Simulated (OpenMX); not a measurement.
Crystal: HfB.

```xyz
2
Lattice="0.0000 2.3100 2.3100 2.3100 0.0000 2.3100 2.3100 2.3100 0.0000" Properties=species:S:1:pos:R:3 pbc="T T T"
Hf    2.3100    2.3100    2.3100
B     0.0000    0.0000    0.0000
```

```yaml
Program: OpenMX 3.8.5
Task: single point
Functional: PBE
Potentials_or_basis: OpenMX 2013 PBE set, Hf7.0-s3p2d2f1, B7.0-s2p2d1, grid cutoff 350 Ry
k_mesh: 11 × 11 × 11
Occupations: fermi-dirac, width 0.05 eV
Spin: no spin polarisation
```

On this cell: pressure 30.4 GPa; largest force zero by symmetry; band gap on the k mesh none (metal or under the smearing width).

The same run follows on a disturbed copy (atoms moved at random, drawn with an rms of 0.05 Å):

```
Hf B
1.0
     0.00000    2.31000    2.31000
     2.31000    0.00000    2.31000
     2.31000    2.31000    0.00000
Hf B
1 1
Direct
  0.49679 0.51141 0.50846
  0.99035 0.99461 0.99282
```

What does the disturbed cell give?

The energy (extrapolated to zero smearing) moves by +29.8 meV/atom; pressure 31.2 GPa; largest force 1.136 eV/Å; band gap on the k mesh none (metal or under the smearing width).

Forces in eV/Å, atoms in the order of the input:
```
Hf  -0.816 -0.542 -0.574
B    0.816  0.544  0.574
```

Caveats: the basis of atomic orbitals isn't converged, which shifts pressures, moduli and gaps; the pressure on the cell as given is tens of GPa (some runs).

Of two timed runs behind this (PBE single point; inputs of 2 atoms), the shorter took 2.1 min of wall time and the longer 2.2 min, on one thread of Arm Neoverse V2. Launch command: `openmx HfB.dat -nt 1 > HfB.std`. The hosts were shared with other jobs.
